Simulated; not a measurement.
**SnPt: response to strain**

Aim: deform SnPt (equal xx and yy strain of +2 %) and compute stress, forces and field gradients with LAPW, PAW and all-electron datasets made for the crystal.

Computed with an electronic-structure code (DFT PBEsol, scalar-relativistic, unless a step's input says otherwise).

**1. The system as given**

The structure is hexagonal, space group P6_3/mmc (No. 194). Conventional cell: a = 4.101 Å, b = 4.101 Å, c = 5.441 Å, α = 90.00°, β = 90.00°, γ = 120.00°. Around Sn (site symmetry -6m2) lie 6 Pt at 2.73 Å. Pt (site symmetry -3m) is surrounded by 2 Pt at 2.72 Å and 6 Sn at 2.73 Å.

Coordinates:

```
CELL_PARAMETERS angstrom
4.10140 0.00000 0.00000
-2.05070 3.55192 0.00000
0.00000 0.00000 5.44050
ATOMIC_POSITIONS crystal
Sn 0.33333 0.66667 0.25000
Sn 0.66667 0.33333 0.75000
Pt 0.00000 0.00000 0.00000
Pt 0.00000 0.00000 0.50000
```

Atoms are numbered in the order of the input: Sn1, Sn2, Pt3, Pt4.

**2. The deformed structure**

Space group P6_3/mmc before, P6_3/mmc after.

**3. LAPW, all electrons**

Input file input.yaml:

```yaml
crystal:
  lattice:
    - [4.1834295056, 0.0, 0.0]
    - [-2.0917147529, 3.6229562268, 0.0]
    - [0.0, 0.0, 5.4405]
  atoms:
    - { symbol: Sn, position: [0.3333333333, 0.6666666667, 0.25] }
    - { symbol: Sn, position: [0.6666666667, 0.3333333333, 0.75] }
    - { symbol: Pt, position: [0.0, 0.0, 0.0] }
    - { symbol: Pt, position: [0.0, 0.0, 0.5] }
kpoints:
  mp_grid: { grid: [9, 9, 6] }
  band_path:
    path:
      - [0.0, 0.0, 0.0]
      - [0.5, 0.0, 0.0]
      - [0.3333333333, 0.3333333333, 0.0]
      - [0.0, 0.0, 0.0]
      - [0.0, 0.0, 0.5]
      - [0.5, 0.0, 0.5]
      - [0.3333333333, 0.3333333333, 0.5]
      - [0.0, 0.0, 0.5]
      - [0.5, 0.0, 0.5]
    npoints: 5
scf:
  occupations: { method: fermi_dirac, width: 0.08 }
hamiltonian:
  xc: pbesol
  pseudopotentials: { kind: all_electron, lapw: { basis_error: 0.0005 } }
output:
  forces: true
  stress: true
  eigenvalues: true
```

On the command line:

```
dft run input.yaml --threads 1 --pin off --max-ram 4096MiB --backend cpu --events-out ev --progress --plain --runs-dir out
```

The log of the run, cut to the lines that bear on the results:

```text
LAPW: plane waves up to 8.930 Å⁻¹, error target 5.0e-4 eV per atom; small_component_spin mean_spin; Sn in spheres of 1.360 Å, 22 of its electrons in bands, Dirac shells []; Pt in spheres of 1.360 Å, 42 of its electrons in bands, Dirac shells []
[...]
Pseudopotentials: kind: all_electron
Pseudopotential: Sn, LAPW, valence charge 22, Koelling and Harmon's equation, gaussian nucleus
Pseudopotential: Pt, LAPW, valence charge 42, Koelling and Harmon's equation, gaussian nucleus
Functional definition: PBEsol
[...]
Crystal: 4 atoms, lattice volume = 82.458 Å³
Basis set: ecut = 303.79479385646033 eV, 981 PW (Γ), exchange–correlation at level 2
Bands: 77, of which v1, the nominal top of the filled ones, is band 64 counted from 1 (63 counted from 0)
Symmetry: 24 space group operations
Space group: P63/mmc (ITA 194), of the structure as read, at distance tolerance 4.4e-5 Å
k-points: 48 of 486
[...]
SCF iter   1: F=—  HF=-1337669.380252 eV  |F-HF|=—  |Δ(HF+E_count)|=         —  Δρ=2.55e-2  dr2=3.39e-1  ethr=2.64e-4  ⟨swp⟩=2.7  Hψ=23604  notcnv=0
[...]
the basis was enlarged: its passes take 1.1 MiB over the memory plan, 1 of 1 planned eigensolver slots
[...]
SCF iter   7: F=-1337668.686237 eV  HF=-1337668.686237 eV  |F-HF|=5.01e-8  |Δ(HF+E_count)|=   4.54e-6  Δρ=1.32e-5  dr2=7.74e-8  ethr=1.86e-9  ⟨swp⟩=2.0  Hψ=10535  notcnv=0
[...]
NSCF: frozen V_eff on 41 k-points
SCF converged after 7 iterations
Free energy (F): -1337668.686237 eV
[...]
E sigma→0 (E₀):  -1337668.672355 eV
Entropy (-TS):   -0.027765 eV (-6.941 meV/atom)
Fermi energy:    19.381911 eV
[...]
--- Forces (eV/Å), atoms counted from 1 ---
  atom   1  Sn     0.00000000     0.00000000     0.00000000
  atom   2  Sn    -0.00000000     0.00000000     0.00000000
  atom   3  Pt    -0.00000000    -0.00000000    -0.00000000
  atom   4  Pt    -0.00000000    -0.00000000     0.00000000
[...]
--- Stress (GPa, compression-positive) ---
       -4.237798       0.000000       0.000000
        0.000000      -4.237798       0.000000
        0.000000       0.000000      -2.503217
  P = ⅓ Tr σ = -3.6596 GPa (-36.596 kbar)
--- Band table (eV; the first three rows and the last of 48) ---
[...]
```

It took 2.5 min on 1 thread of Arm Neoverse V1, shared host; peak memory 0.86 GiB.

This run gives: pressure -3.66 GPa; no gap.

**4. PAW on the default files**

Input file input.yaml:

```yaml
crystal:
  lattice:
    - [4.1834295056, 0.0, 0.0]
    - [-2.0917147529, 3.6229562268, 0.0]
    - [0.0, 0.0, 5.4405]
  atoms:
    - { symbol: Sn, position: [0.3333333333, 0.6666666667, 0.25] }
    - { symbol: Sn, position: [0.6666666667, 0.3333333333, 0.75] }
    - { symbol: Pt, position: [0.0, 0.0, 0.0] }
    - { symbol: Pt, position: [0.0, 0.0, 0.5] }
kpoints:
  mp_grid: { grid: [9, 9, 6] }
scf:
  occupations: { method: fermi_dirac, width: 0.08 }
hamiltonian:
  xc: pbesol
  pseudopotentials: { kind: paw }
output:
  forces: true
  stress: true
  eigenvalues: true
  efg: { contact_densities: true }
```

On the command line:

```
dft run input.yaml --threads 1 --pin off --max-ram 4096MiB --backend cpu --events-out ev --progress --plain --runs-dir out
```

The log of the run, cut to the lines that bear on the results:

```text
Sn, Pt: output.efg is read without spin–orbit coupling, which moves field gradients at and beside such atoms by some per cent and up to a factor of two; PAW files take it under magnetization.noncollinear and magnetization.spin_orbit
[...]
Pseudopotentials: kind: paw
Pseudopotential: Sn, paw, valence charge 14, recommended cutoff 420 eV (normal)
Pseudopotential: Pt, paw, valence charge 18, recommended cutoff 420 eV (normal)
[... 1 set-up line as earlier in the session ...]
[...]
Crystal: 4 atoms, lattice volume = 82.458 Å³
Basis set: ecut = 420 eV, 1585 PW (Γ), exchange–correlation on 60×60×80 points (8 copies of the dense FFT grid, shifted against one another)
Bands: 39, of which v1, the nominal top of the filled ones, is band 32 counted from 1 (31 counted from 0)
[... 2 set-up lines as earlier in the session ...]
k-points: 48 of 486
[...]
--- Stress (GPa, compression-positive) ---
       -4.226027       0.000000       0.000000
        0.000000      -4.226027       0.000000
        0.000000       0.000000      -2.490582
  P = ⅓ Tr σ = -3.6475 GPa (-36.475 kbar)
--- PAW observables at the nuclei: V_zz in 10²¹ V/m², potentials from the cell's mean, atoms counted from 1 ---
  atom   1  Sn V_zz =    +6.911708   η = 0.0000   by run symmetry: allowed
            electrostatic potential = -8180.150929 V   contact ρ = 1234568.587737 e/Å³
  atom   2  Sn V_zz =    +6.911708   η = 0.0000   by run symmetry: allowed
            electrostatic potential = -8180.150929 V   contact ρ = 1234568.587737 e/Å³
  atom   3  Pt V_zz =   -18.478903   η = 0.0000   by run symmetry: allowed
            electrostatic potential = -16119.777223 V   contact ρ = 12069390.609205 e/Å³
  atom   4  Pt V_zz =   -18.478903   η = 0.0000   by run symmetry: allowed
            electrostatic potential = -16119.777223 V   contact ρ = 12069390.609205 e/Å³
--- Band table (eV; the first three rows and the last of 48) ---
[...]
```

Run time: 12 s. Hardware: 1 thread of Arm Neoverse V1, shared host; peak memory 0.47 GiB.

Read from it: pressure -3.65 GPa; no gap; Vzz Sn1 6.91 (η = 0.00), Pt3 -18.48 (η = 0.00) (10²¹ V/m²).

**5. Datasets made for this crystal**

Changes to input.yaml since step 4:

```diff
@@ -16,3 +16,3 @@
   xc: pbesol
-  pseudopotentials: { kind: paw }
+  pseudopotentials: { kind: all_electron, datasets: crystal }
 output:
```

On the command line:

```
dft run input.yaml --threads 1 --pin off --max-ram 4096MiB --backend cpu --events-out ev --progress --plain --runs-dir out
```

The log of the run, cut to the lines that bear on the results:

```text
[...]
band count auto-derived: 31 (N_el = 48.0; filled up to band 24; 29 by the electrons, moments and atoms)
Sn, Pt: output.efg is read without spin–orbit coupling, which moves field gradients at and beside such atoms by some per cent and up to a factor of two; PAW files take it under magnetization.noncollinear and magnetization.spin_orbit
[...]
[... 1 set-up line as earlier in the session ...]
Pseudopotential: Sn, paw, valence charge 22, recommended cutoff 260 eV (normal), Koelling and Harmon's equation, gaussian nucleus
Pseudopotential: Pt, paw, valence charge 18, recommended cutoff 260 eV (normal), Koelling and Harmon's equation, gaussian nucleus
[... 1 set-up line as earlier in the session ...]
[...]
Crystal: 4 atoms, lattice volume = 82.458 Å³
Basis set: ecut = 260 eV, 747 PW (Γ), exchange–correlation on 48×48×60 points (8 copies of the dense FFT grid, shifted against one another)
[...]
        0.000000      -4.238698       0.000000
        0.000000       0.000000      -2.502128
  P = ⅓ Tr σ = -3.6598 GPa (-36.598 kbar)
  It holds what live shells' own plane waves past their cutoff add
--- PAW observables at the nuclei: V_zz in 10²¹ V/m², potentials from the cell's mean, atoms counted from 1 ---
  atom   1  Sn V_zz =    +7.040180   η = 0.0000   by run symmetry: allowed
            electrostatic potential = -8178.176154 V   contact ρ = 1234468.344124 e/Å³
  atom   2  Sn V_zz =    +7.040180   η = 0.0000   by run symmetry: allowed
            electrostatic potential = -8178.176154 V   contact ρ = 1234468.344124 e/Å³
  atom   3  Pt V_zz =   -18.902676   η = 0.0000   by run symmetry: allowed
            electrostatic potential = -16116.872162 V   contact ρ = 12062257.092902 e/Å³
  atom   4  Pt V_zz =   -18.902676   η = 0.0000   by run symmetry: allowed
            electrostatic potential = -16116.872162 V   contact ρ = 12062257.092902 e/Å³
--- Band table (eV; the first three rows and the last of 48) ---
[... band rows left out ...]
[...]
```

Run time: 35 s. Hardware: 1 thread of Arm Neoverse V1, shared host; peak memory 0.9 GiB.

Result: pressure -3.66 GPa; no gap; Vzz Sn1 7.04 (η = 0.00), Pt3 -18.90 (η = 0.00) (10²¹ V/m²).

**6. Side by side**

Stress (GPa, compression positive):

```csv
method,xx,yy,zz,yz,xz,xy
LAPW,-4.24,-4.24,-2.50,0.00,0.00,0.00
PAW,-4.23,-4.23,-2.49,0.00,0.00,0.00
crystal datasets,-4.24,-4.24,-2.50,0.00,0.00,0.00
```

| method | pressure (GPa) | Vzz Sn1 (10²¹ V/m²) | Vzz Pt3 (10²¹ V/m²) | SCF cycles, all passes |
| --- | --- | --- | --- | --- |
| LAPW | -3.66 | – | – | 7 |
| PAW | -3.65 | 6.91 | -18.48 | 6 |
| crystal datasets | -3.66 | 7.04 | -18.90 | 10 |

**7. Summary of results**

| quantity | value |
| --- | --- |
| pressure | LAPW -3.66, PAW -3.65, crystal datasets -3.66 GPa |
| largest shear or deviatoric stress (LAPW) | 1.16 GPa |

In words: The largest part of the stress beyond the pressure is 1.16 GPa in size, in the zz component; the atoms are carried along and not relaxed. No run of the undeformed cell stands beside it, so the pressure holds what the given cell had before the change. PAW: stress within 0.01 GPa of LAPW. Crystal datasets: stress within 0.01 GPa of LAPW. Spin-orbit coupling is left out, though the cell holds Pt; in elements this heavy it can shift bands and gaps by tenths of an eV.
